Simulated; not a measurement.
# Al5Co2Ni3: from a guess to a relaxed structure, part 2 of 2

Aim: relax a trial structure of Al5Co2Ni3 and see where it ends.

DFT PBE, scalar-relativistic, plane waves, PAW. Earlier steps stand in the parts before.

### Step 4. Relaxation on the finer mesh

The end of the coarse run is made exact in the group found at a tolerance of 0.06 Å and reduced to its primitive cell.

Contents of input.yaml:

```yaml
crystal:
  lattice:
    - [2.8591150876, 0.0, 0.0]
    - [0.0, 2.8591150876, 0.0]
    - [0.0, 0.0, 14.5996220328]
  atoms:
    - { symbol: Al, position: [0.0, 0.0, 0.0] }
    - { symbol: Al, position: [0.0, 0.0, 0.2038594944] }
    - { symbol: Al, position: [0.0, 0.0, 0.3987254511] }
    - { symbol: Al, position: [0.0, 0.0, 0.6012745489] }
    - { symbol: Al, position: [0.0, 0.0, 0.7961405056] }
    - { symbol: Co, position: [0.5, 0.5, 0.3019812336], spin: 0.46 }
    - { symbol: Co, position: [0.5, 0.5, 0.6980187664], spin: 0.46 }
    - { symbol: Ni, position: [0.5, 0.5, 0.10178223] }
    - { symbol: Ni, position: [0.5, 0.5, 0.5] }
    - { symbol: Ni, position: [0.5, 0.5, 0.89821777] }
basis:
  ecutwfc: 420
kpoints:
  mp_grid: { grid: [14, 14, 4] }
hamiltonian:
  xc: pbe
scf:
  occupations: { method: gaussian, width: 0.1 }
output:
  forces: true
  stress: true
  eigenvalues: true
  populations: true
  write_density: true
  write_potential: true
  elf: true
  volumetric_format: npy
magnetization:
  spin_polarized: true
relax:
  adjacent_minimum: "off"
  f_tol: 0.01
  max_steps: 80
  cell: { stress_tol: 0.05 }
```

Command:

```
$ dft run input.yaml --threads 4 --pin off --max-ram 8192MiB --backend cpu --events-out ev --progress --plain --runs-dir out
```

Log:

```text
Warning: RAYON_NUM_THREADS=4 ignored (pool sized by the plan → 4); use --threads N
Engine: dft, aarch64-unknown-linux-gnu
Pseudopotentials: kind: paw
Pseudopotential: Al, paw, valence charge 3, recommended cutoff 420 eV (normal), Al.paw
Pseudopotential: Co, paw, valence charge 17, recommended cutoff 420 eV (normal), Co.paw
Pseudopotential: Ni, paw, valence charge 18, recommended cutoff 420 eV (normal), Ni.paw
Functional definition: PBE
  parameter kappa = 0.804
  parameter beta = 0.06672455060314922
  exchange = pbe_x(kappa = kappa, mu = beta*pi^2/3)
  correlation = pbe_c(beta = beta)
Crystal: 10 atoms, lattice volume = 119.345 Å³
Basis set: ecut = 420 eV, 2349 PW (Γ), exchange–correlation on 40×40×200 points (8 copies of the dense FFT grid, shifted against one another)
Bands: 63, of which v1, the nominal top of the filled ones, is band 52 counted from 1 (51 counted from 0)
Symmetry: 16 space group operations
Space group: P4/mmm (ITA 123), of the structure as read, at distance tolerance 4.9e-5 Å
Magnetic group: BNS 123.339 (UNI 999), of the structure as read, at distance tolerance 4.9e-5 Å
k-points: 108 of 784
Non-local potential: Al, projectors of the file, l = 0: 2, l = 1: 2, l = 2: 1
Non-local potential: Co, projectors of the file, l = 0: 3, l = 1: 2, l = 2: 3, l = 3: 1
Non-local potential: Ni, projectors of the file, l = 0: 3, l = 1: 2, l = 2: 3, l = 3: 1
PAW form: soft (Blöchl's): semilocal exchange-correlation on the pseudo side does not see the compensation charge
PAW one-centre angular grid: Al, 110 points (default); XC on 64 Gauss nodes
PAW one-centre angular grid: Co, 590 points (default); XC on 64 Gauss nodes
PAW one-centre angular grid: Ni, 590 points (default); XC on 64 Gauss nodes
Initial density: superposition of atomic densities (chi_scale 0.1, normalization cell)
Starting moments: Σ|m| = 0.92 μB on 2 of 10 sites
Initial wavefunctions: pseudopotential atomic-orbital guess
Functional: x = pbe(κ = 0.804, μ = 0.2195149727645171), c = pbe(β = 0.06672455060314922)
iter 1 solved again at ethr=2.45e-3 eV; its pass at ethr=3.10e-3 eV (dr2=2.53e0 eV) is discarded
SCF iter   1: F=—  HF=-30457.320263 eV  |F-HF|=—  |Δ(HF+E_count)|=         —  Δρ=3.14e-2 (↑2.51e-2 ↓3.14e-2)  dr2=2.58e0  dr2_m=2.69e-2  M=0.787 μB ∫|m|=1.002 μB  β_m=0.30  ethr=2.45e-3  ⟨swp⟩=1.4  Hψ=72120  notcnv=0  defer=2
Mixer restart at iter 1: flushing history
preconditioner: auto → Kerker (q_TF=auto, 2.662 Å⁻¹)  [metal: Δε(μ)=0.002 eV  Ē_g=6.075 eV  σ=0.100 eV  W_gap=0.01  n_scr=40 (ndim 8)  ℏωp=27.0 eV  f_vac=0.000  D(μ)=8.28/eV (n_scr^D=96)]
spin=Collinear: Kerker preconditioning applied to the charge; magnetization (m = ρ↑ − ρ↓) channel mixes plain (no charge-response kernel on spin).
SCF iter   2: F=—  HF=-30458.167610 eV  |F-HF|=—  |Δ(HF+E_count)|=   8.47e-1  Δρ=2.03e-2 (↑1.93e-2 ↓2.03e-2)  dr2=2.06e0  dr2_m=1.62e-2  M=0.798 μB ∫|m|=1.013 μB  β_m=0.33  ethr=2.45e-3  ⟨swp⟩=2.2  Hψ=20748  notcnv=0  defer=8
SCF iter   3: F=—  HF=-30461.119709 eV  |F-HF|=—  |Δ(HF+E_count)|=    2.95e0  Δρ=1.61e-2 (↑1.59e-2 ↓1.61e-2)  dr2=1.82e0  dr2_m=1.01e-2  M=0.802 μB ∫|m|=1.021 μB  β_m=0.21  ethr=2.00e-3  ⟨swp⟩=2.0  Hψ=17313  notcnv=0  defer=805
SCF iter   4: F=—  HF=-30462.766567 eV  |F-HF|=—  |Δ(HF+E_count)|=    1.65e0  Δρ=1.38e-2 (↑1.32e-2 ↓1.38e-2)  dr2=1.22e0  dr2_m=5.38e-3  M=0.774 μB ∫|m|=1.008 μB  β_m=0.27  ethr=1.77e-3  ⟨swp⟩=2.0  Hψ=15717  notcnv=0  defer=815
SCF iter   5: F=—  HF=-30464.876609 eV  |F-HF|=—  |Δ(HF+E_count)|=    2.11e0  Δρ=6.70e-3 (↑6.16e-3 ↓6.70e-3)  dr2=4.19e-1  dr2_m=1.35e-3  M=0.757 μB ∫|m|=1.006 μB  β_m=0.44  ethr=1.18e-3  ⟨swp⟩=2.5  Hψ=22318  notcnv=0  defer=838
SCF iter   6: F=—  HF=-30465.011624 eV  |F-HF|=—  |Δ(HF+E_count)|=   1.35e-1  Δρ=8.28e-3 (↑8.28e-3 ↓6.22e-3)  dr2=1.17e-1  dr2_m=2.19e-3  M=0.695 μB ∫|m|=0.986 μB  β_m=0.72  ethr=4.07e-4  ⟨swp⟩=2.9  Hψ=22816  notcnv=0  defer=858
SCF iter   7: F=—  HF=-30465.170061 eV  |F-HF|=—  |Δ(HF+E_count)|=         —  Δρ=5.64e-3 (↑5.64e-3 ↓2.13e-3)  dr2=3.44e-2  dr2_m=7.51e-3  M=0.626 μB ∫|m|=0.903 μB  β_m=0.72  ethr=1.13e-4  ⟨swp⟩=2.0  Hψ=21802  notcnv=0  defer=889
SCF iter   8: F=—  HF=-30465.183686 eV  |F-HF|=—  |Δ(HF+E_count)|=   1.36e-2  Δρ=3.12e-3 (↑3.12e-3 ↓2.76e-3)  dr2=2.73e-2  dr2_m=3.21e-3  M=0.605 μB ∫|m|=0.869 μB  β_m=0.73  ethr=3.34e-5  ⟨swp⟩=2.0  Hψ=20791  notcnv=0  defer=889
SCF iter   9: F=—  HF=-30465.182071 eV  |F-HF|=—  |Δ(HF+E_count)|=   1.62e-3  Δρ=2.00e-3 (↑2.00e-3 ↓1.48e-3)  dr2=6.44e-3  dr2_m=1.64e-3  M=0.603 μB ∫|m|=0.861 μB  β_m=0.87  ethr=2.65e-5  ⟨swp⟩=2.0  Hψ=24950  notcnv=0  defer=891
SCF iter  10: F=—  HF=-30465.181554 eV  |F-HF|=—  |Δ(HF+E_count)|=   5.17e-4  Δρ=6.53e-4 (↑2.62e-4 ↓6.53e-4)  dr2=5.23e-4  dr2_m=9.64e-5  M=0.592 μB ∫|m|=0.834 μB  β_m=0.89  ethr=6.25e-6  ⟨swp⟩=2.0  Hψ=18595  notcnv=0  defer=890
SCF iter  11: F=—  HF=-30465.181706 eV  |F-HF|=—  |Δ(HF+E_count)|=   1.53e-4  Δρ=1.01e-3 (↑1.01e-3 ↓8.04e-4)  dr2=2.46e-3  dr2_m=3.56e-5  M=0.587 μB ∫|m|=0.826 μB  β_m=0.89  ethr=5.08e-7  ⟨swp⟩=2.0  Hψ=25140  notcnv=0  defer=887
SCF iter  12: F=—  HF=-30465.181447 eV  |F-HF|=—  |Δ(HF+E_count)|=   2.59e-4  Δρ=1.59e-4 (↑1.59e-4 ↓1.40e-4)  dr2=6.35e-5  dr2_m=4.02e-6  M=0.586 μB ∫|m|=0.822 μB  β_m=0.94  ethr=5.08e-7  ⟨swp⟩=2.3  Hψ=22429  notcnv=0  defer=886
SCF iter  13: F=—  HF=-30465.181526 eV  |F-HF|=—  |Δ(HF+E_count)|=   7.83e-5  Δρ=7.71e-5 (↑7.71e-5 ↓5.36e-5)  dr2=8.19e-6  dr2_m=2.01e-6  M=0.584 μB ∫|m|=0.818 μB  β_m=0.97  ethr=6.17e-8  ⟨swp⟩=2.0  Hψ=19288  notcnv=0  defer=880
SCF iter  14: F=—  HF=-30465.181526 eV  |F-HF|=—  |Δ(HF+E_count)|=   6.94e-8  Δρ=3.34e-5 (↑1.19e-5 ↓3.34e-5)  dr2=1.60e-6  dr2_m=2.02e-7  M=0.584 μB ∫|m|=0.818 μB  β_m=0.96  ethr=7.95e-9  ⟨swp⟩=2.0  Hψ=18455  notcnv=0  defer=880
SCF iter  15: F=—  HF=-30465.181526 eV  |F-HF|=—  |Δ(HF+E_count)|=   1.23e-7  Δρ=1.01e-5 (↑1.01e-5 ↓9.81e-6)  dr2=2.15e-7  dr2_m=5.64e-8  M=0.583 μB ∫|m|=0.817 μB  β_m=0.98  ethr=1.55e-9  ⟨swp⟩=2.0  Hψ=17314  notcnv=0  defer=880
SCF iter  16: F=—  HF=-30465.181526 eV  |F-HF|=—  |Δ(HF+E_count)|=   1.71e-8  Δρ=2.57e-6 (↑2.57e-6 ↓2.10e-6)  dr2=2.25e-8  dr2_m=1.12e-10  M=0.583 μB ∫|m|=0.817 μB  β_m=0.99  ethr=2.08e-10  ⟨swp⟩=2.0  Hψ=18299  notcnv=0  defer=880
SCF iter  17: F=-30465.181525 eV  HF=-30465.181526 eV  |F-HF|=5.52e-8  |Δ(HF+E_count)|=   1.63e-9  Δρ=2.77e-6 (↑2.70e-6 ↓2.77e-6)  dr2=5.53e-8  dr2_m=3.59e-11  M=0.583 μB ∫|m|=0.817 μB  ethr=2.18e-11  ⟨swp⟩=12.4  Hψ=90335  notcnv=0
SCF 1 converged in 17 iterations: F = -30465.181525 eV  dr2 = 5.53e-8
relax step   1: F+E_penalty+E_count = -30465.18152548 eV  Δ(F+E_penalty+E_count) = +0.000e0 eV  max|allowed force component| = 1.161e-1 eV/Å  Δτ_max = 0.0000 Å  P = -0.031 GPa  Ω = 119.345 Å³  (17 SCF iters, dr2 threshold 1.00e-7 eV, accepted)
[... 20 lines left out ...]
relax step   2: F+E_penalty+E_count = -30465.18427130 eV  Δ(F+E_penalty+E_count) = -2.746e-3 eV  max|allowed force component| = 5.893e-2 eV/Å  Δτ_max = 0.0078 Å  P = -0.005 GPa  Ω = 119.309 Å³  energy of the carried Pulay correction = +1.828e-5 eV  (12 SCF iters, dr2 threshold 8.42e-7 eV, accepted)
[... 21 lines left out ...]
relax step   3: F+E_penalty+E_count = -30465.18606603 eV  Δ(F+E_penalty+E_count) = -1.795e-3 eV  max|allowed force component| = 1.145e-2 eV/Å  Δτ_max = 0.0084 Å  P = +0.027 GPa  Ω = 119.284 Å³  energy of the carried Pulay correction = +3.128e-5 eV  (15 SCF iters, dr2 threshold 3.48e-7 eV, accepted)
[... 18 lines left out ...]
relax step   4: F+E_penalty+E_count = -30465.18607509 eV  Δ(F+E_penalty+E_count) = -9.061e-6 eV  max|allowed force component| = 2.562e-3 eV/Å  Δτ_max = 0.0009 Å  P = +0.001 GPa  Ω = 119.307 Å³  energy of the carried Pulay correction = +1.952e-5 eV  (14 SCF iters, dr2 threshold 8.19e-9 eV, accepted)
[... 13 lines left out ...]
relax step   5: F+E_penalty+E_count = -30465.18610537 eV  Δ(F+E_penalty+E_count) = -3.028e-5 eV  max|allowed force component| = 2.566e-3 eV/Å  Δτ_max = 0.0000 Å  P = +0.002 GPa  Ω = 119.307 Å³  stress off target by 7.30e-3 GPa  SCF on the basis re-selected at this cell (its energy is not comparable with the rows above)  (10 SCF iters)
basis re-selected at this cell: Δ(F+E_penalty+E_count) = -3.028e-5 eV, ΔP = +0.001 GPa vs the last step (what re-selecting the basis moved, of the pressure what is left beyond the Pulay correction that the steps carried, after the strain that the cell walked since its last selection, with what the two solves' SCF thresholds leave and, on support functions, any second-order correction that the steps lacked; it is no measure of the basis error at this ecutwfc). This SCF's stress stands 7.30e-3 GPa from its target on what of the cell is left free (relax.cell.stress_tol is 5.00e-2 GPa) and its largest allowed force component is 2.57e-3 eV/Å (relax.f_tol is 1.00e-2 eV/Å): within both
an SCF from antiferromagnetic starting moments (0.00, 0.00, 0.00, 0.00, 0.00, -0.46, 0.46, 0.00, 0.00, 0.00 Bohr magnetons, atom by atom) was not made, so that it is not known whether that order lies lower: the deck asks for what bars it, or types moments that do (magnetization.spin_polarized, in the input reference, names some of the keys), or the run goes by scf.lower_state_search: light, the default, which as a rule tries one only behind a close that has lost an order of both signs, or on which an open d or half-filled 4f shell of a PAW file has lost a moment that was set nearer to Hund's than to what is left; or, under a Hubbard U, one that names an f shell that the input leaves bare beside given moments, or a larger moment for a shell of low spin that is given one. standard, with a start from the atoms, tries one behind each close (in a relaxation, ahead of its steps or at their end). To set out from that order, type those moments (crystal.atoms[].spin; where shells were raised to Hund's moment, beside crystal.symmetry.detect: false) under scf.lower_state_search: light. The bands of the close that named these starting moments, or of the one ahead of a search that led to it (under cold or Methfessel-Paxton smearing those of the Gaussian ahead of it) read a cost of +2.87 meV for the turn to them, carried on from a small turn (+2.87 by the pairs of d shells alone)
SCF converged after 10 iterations
Magnetization: 0.6247 μB (51.8123 up, 51.1877 down)
Absolute magnetization: 0.8733 μB (∫|ρ↑−ρ↓|, with the PAW one-centre terms)
Spin contamination: 0.0617 ħ² per cell (⟨S²⟩ above its minimum at these occupations)
Per-site moments (μB) at R_I (Å): [(-0.0020655075485282717, 1.0334639026174042), (-0.007620386963201102, 1.0251589172390998), (-0.005918363126400302, 1.0183207584965384), (-0.00591836312640031, 1.0183207584965386), (-0.007620386963201069, 1.0251589172390996), (0.3378756453760639, 1.0183207584965384), (0.337875645376064, 1.0183207584965386), (-0.0033069357614220205, 1.0332512999120178), (0.05050252470861871, 1.0323214063475525), (-0.0033069357614219624, 1.0332512999120187)]
Free energy (F): -30465.186105 eV
Harris-Foulkes:  -30465.186105 eV  (|F-HF|=2.91e-11)
Internal energy: -30465.160281 eV  (E = F + TS)
E sigma→0 (E₀):  -30465.173193 eV
Entropy (-TS):   -0.025824 eV (-2.582 meV/atom)
Fermi energy:    13.974788 eV
--- Per-component energies (eV) ---
  E_band       = -1592.338796
  E_kinetic    = 1897.621207
  E_local      = -20762.680685  (includes V_loc(G=0)·N_el)
  E_nonlocal   = 2876.564414
  E_hartree    = 8945.192820
  E_xc         = -779.455284
  E_vxc        = -894.355578  (∫ρ·V_xc dr)
  E_paw        = -10271.686207  (= ΣΔE_a)
  E_vpaw       = -2599.874685  (= ΣTr[D̂ρ^β])
  E_aug_tail   = 0.001542  (compensation charges beyond the density's cutoff)
  E_ewald      = -12370.718088
  E_smearing   = -0.025824  (= −TS)
  E_closure    = -0.000000  (closes the sum)
  Σ components = -30465.186105   (vs F -30465.186105, Δ=0.00e0)
--- Forces (eV/Å), atoms counted from 1 ---
  atom   1  Al     0.00000000     0.00000000     0.00000000
  atom   2  Al    -0.00000000     0.00000000     0.00037580
  atom   3  Al     0.00000000     0.00000000    -0.00235778
  atom   4  Al     0.00000000     0.00000000     0.00235778
  atom   5  Al     0.00000000     0.00000000    -0.00037580
  atom   6  Co     0.00000000     0.00000000     0.00256604
  atom   7  Co     0.00000000     0.00000000    -0.00256604
  atom   8  Ni    -0.00000000     0.00000000    -0.00076456
  atom   9  Ni     0.00000000     0.00000000     0.00000000
  atom  10  Ni     0.00000000     0.00000000     0.00076456
  max |Σ_I F_I| component: 6.10e-20 eV/Å
--- Stress (GPa, compression-positive) ---
        0.006348       0.000000       0.000000
        0.000000       0.006348       0.000000
        0.000000       0.000000      -0.007296
  P = ⅓ Tr σ = 0.0018 GPa (0.018 kbar)
--- Band table (eV; the first three rows and the last of 216) ---
  k-point 0 ↑: bands = ["-89.4276", "-89.2989", "-89.2984", "-80.8453", "-80.8453", "-49.8664", "-49.8128", "-49.8128", "-49.7061", "-49.7051", "-49.7051", "-49.7044", "-49.7044", "-49.6969", "-44.1651", "-44.1651", "-44.1651", "-44.1651", "-44.1004", "-44.1004", "2.9392", "3.6255", "3.7090", "5.7491", "5.7518", "8.7097", "8.7585", "10.5900", "10.7092", "10.7958", "10.8346", "10.9132", "11.0254", "11.2760", "11.3009", "11.9183", "11.9183", "11.9327", "11.9327", "12.2439", "12.2439", "12.4456", "12.5246", "12.5630", "12.7085", "12.7085", "12.8495", "12.8495", "13.1660", "13.1678", "13.5886", "13.7950", "15.7720", "15.8791", "19.4602", "19.6973", "19.6973", "20.6096", "20.6096", "20.6526", "20.6526", "22.1421", "22.2276"]
[... 3 lines left out ...]
--- Relaxed structure (4 steps of the walk, 4 accepted, 1 SCFs on fresh bases) ---
  F+E_penalty+E_count = -30465.18610537 eV   max|allowed force component| = 2.566e-3 eV/Å   (the final SCF, on the basis selected at the relaxed cell)
  cell:  # Å, volume = 119.3069 Å³
    - [2.8721829846877527, -5.417333185344871e-35, 0.0]
    - [-5.941591235539535e-35, 2.8721829846877527, 0.0]
    - [0.0, 0.0, 14.462427195340602]
  atoms:
    - { symbol: Al, position: [8.42013125293559e-37, -5.420459494077288e-36, -2.2278703586634633e-21] }
    - { symbol: Al, position: [-1.2630196879403391e-36, -4.210065626467797e-37, 0.2028123456129298] }
    - { symbol: Al, position: [-1.2314441957418303e-35, -4.210065626467797e-37, 0.39889079653531195] }
    - { symbol: Al, position: [-9.156892737567456e-36, -4.210065626467797e-37, 0.601109203464688] }
    - { symbol: Al, position: [-1.9155798600428472e-35, -4.210065626467797e-37, 0.7971876543870702] }
    - { symbol: Co, position: [0.5, 0.5, 0.30185276766226304] }
    - { symbol: Co, position: [0.5, 0.5, 0.698147232337737] }
    - { symbol: Ni, position: [0.5, 0.5, 0.10143660930997708] }
    - { symbol: Ni, position: [0.5, 0.5, 0.5] }
    - { symbol: Ni, position: [0.5, 0.5, 0.898563390690023] }
--- Löwdin populations: 10 sites ---
  site symbol       q [e]    m [muB]
     0     Al      3.3090    -0.0087
     1     Al      3.2451    -0.0133
     2     Al      3.2555    -0.0082
     3     Al      3.2555    -0.0082
     4     Al      3.2451    -0.0133
     5     Co     16.6207     0.3342
     6     Co     16.6207     0.3342
     7     Ni     17.5167    -0.0031
     8     Ni     17.5154     0.0422
     9     Ni     17.5167    -0.0031
  spilling = 0.008732 (of n_electrons = 103.000000)
```

Wall time 3.7 min (4 threads of Arm Neoverse V1, shared host); peak memory 1.4 GiB.

Relaxation path:

```csv
step,energy from step 1 (eV/cell),largest force component (eV/Å),pressure (GPa),volume (Å³)
1,0.0000,0.1161,-0.03,119.35
2,-0.0027,0.0589,0.00,119.31
3,-0.0045,0.0114,0.03,119.28
4,-0.0046,0.0026,0.00,119.31
5,-0.0046,0.0026,0.00,119.31
```

Step 1 is the start. Step 5 repeats the geometry before it on a plane-wave basis chosen anew for that cell, so its energy need not be comparable with the rows above.

|  | before | after | change |
| --- | --- | --- | --- |
| a (Å) | 2.859 | 2.872 | +0.5 % |
| b (Å) | 2.859 | 2.872 | +0.5 % |
| c (Å) | 14.600 | 14.462 | -0.9 % |
| volume (Å³/atom) | 11.93 | 11.93 | 0.0 % |
| shortest distance (Å) | 2.466 | 2.469 | +0.1 % |
| space group (0.01 Å) | P4/mmm | P4/mmm | same |

The run keeps the 16 symmetry operations of the start, so it could not have lowered the symmetry.

Per atom:

```csv
atom,moment in the atom's sphere (μB),Löwdin electrons
Al1,0.00,3.31
Al2,-0.01,3.25
Al3,-0.01,3.26
Al4,-0.01,3.26
Al5,-0.01,3.25
Co6,0.34,16.62
Co7,0.34,16.62
Ni8,0.00,17.52
Ni9,0.05,17.52
Ni10,0.00,17.52
```

The Löwdin counts miss 0.90 of the 103 electrons, which the atomic orbitals do not span, so they are no charges.

Density in a lattice plane of the grid's cell (edges 2.87 and 14.46 Å, at 0.500 of the third edge), which holds Co and Ni.

Values in e/Å³, 12 rows by 6 columns:
```
 0.23  0.45  5.39 27.58  5.39  0.45
 0.22  0.25  0.37  0.51  0.37  0.25
 0.24  0.30  0.73  1.51  0.73  0.30
 0.25  0.39  2.57  9.55  2.57  0.39
 0.22  0.23  0.26  0.29  0.26  0.23
 0.22  0.51  7.98 46.78  7.98  0.51
 0.22  0.23  0.26  0.29  0.26  0.23
 0.25  0.39  2.57  9.55  2.57  0.39
 0.24  0.30  0.73  1.51  0.73  0.30
 0.22  0.25  0.37  0.51  0.37  0.25
 0.23  0.45  5.39 27.58  5.39  0.45
 0.22  0.22  0.22  0.21  0.22  0.22
```
Columns run along the first of these edges and rows up along the second, over one cell in 6 and 12 even steps from the bottom left corner. Atoms in the plane (fractional): Co at (0.50, 0.30), Co at (0.50, 0.70), Ni at (0.50, 0.10), Ni at (0.50, 0.50), Ni at (0.50, 0.90).

ELF in the same plane.

Values, 12 rows by 6 columns:
```
0.35 0.19 0.33 0.54 0.33 0.19
0.46 0.37 0.20 0.18 0.20 0.37
0.47 0.31 0.19 0.21 0.19 0.31
0.44 0.21 0.33 0.64 0.33 0.21
0.49 0.45 0.34 0.28 0.34 0.45
0.33 0.18 0.36 0.66 0.36 0.18
0.49 0.45 0.34 0.28 0.34 0.45
0.44 0.21 0.33 0.64 0.33 0.21
0.47 0.31 0.19 0.21 0.19 0.31
0.46 0.37 0.20 0.18 0.20 0.37
0.35 0.19 0.33 0.54 0.33 0.19
0.51 0.48 0.38 0.33 0.38 0.48
```
Columns run along the first of these edges and rows up along the second, over one cell in 6 and 12 even steps from the bottom left corner. Atoms in the plane (fractional): Co at (0.50, 0.30), Co at (0.50, 0.70), Ni at (0.50, 0.10), Ni at (0.50, 0.50), Ni at (0.50, 0.90).

Both are smooth fields of the valence electrons: close to the nuclei they are not physical.

Spin density (up less down) in a lattice plane of the grid's cell (edges 2.87 and 14.46 Å, at 0.500 of the third edge), which holds Co and Ni.

Values in e/Å³, 12 rows by 6 columns:
```
 0.00  0.00  0.00 -0.01  0.00  0.00
 0.00  0.00  0.00  0.00  0.00  0.00
-0.01  0.00  0.01  0.06  0.01  0.00
-0.01  0.01  0.04  0.22  0.04  0.01
 0.00  0.00  0.00  0.00  0.00  0.00
 0.00  0.00  0.04  0.15  0.04  0.00
 0.00  0.00  0.00  0.00  0.00  0.00
-0.01  0.01  0.04  0.22  0.04  0.01
-0.01  0.00  0.01  0.06  0.01  0.00
 0.00  0.00  0.00  0.00  0.00  0.00
 0.00  0.00  0.00 -0.01  0.00  0.00
 0.00  0.00  0.00  0.00  0.00  0.00
```
Columns run along the first of these edges and rows up along the second, over one cell in 6 and 12 even steps from the bottom left corner. Atoms in the plane (fractional): Co at (0.50, 0.30), Co at (0.50, 0.70), Ni at (0.50, 0.10), Ni at (0.50, 0.50), Ni at (0.50, 0.90).

The highest ELF values outside the cores: 0.53 beside Al, off the lines to its neighbours, 1.1 Å from Al; 0.52 in the shell around Al, 1.0 Å from Al; 0.50 on the Al–Al line, 1.2 Å from Al.

### Step 5. Summary of results

This closing draws on all 2 parts. Changes of volume or cell count from the first structure of part 1.

| quantity | value |
| --- | --- |
| symmetry at the end (tolerance 0.05 Å) | space group P4/mmm (No. 123) |
| conventional cell | a = 2.872 Å, b = 2.872 Å, c = 14.462 Å, α = 90.00°, β = 90.00°, γ = 90.00° |
| volume | 11.93 Å³/atom |
| energy over the elements | -0.62 eV/atom |
| gap on the mesh | none (metal) |
| total moment | 0.62 μB/cell |

**Reading.** The space group P4/mmm (No. 123) is kept, and the volume per atom shrinks by 7.6 % from the first guess. It lies below the elements, which doesn't yet make it stable: competing phases were not computed in this session. No finished test with a distortion of lower symmetry is shown, so the end may be a saddle point. Other magnetic orders were not searched.
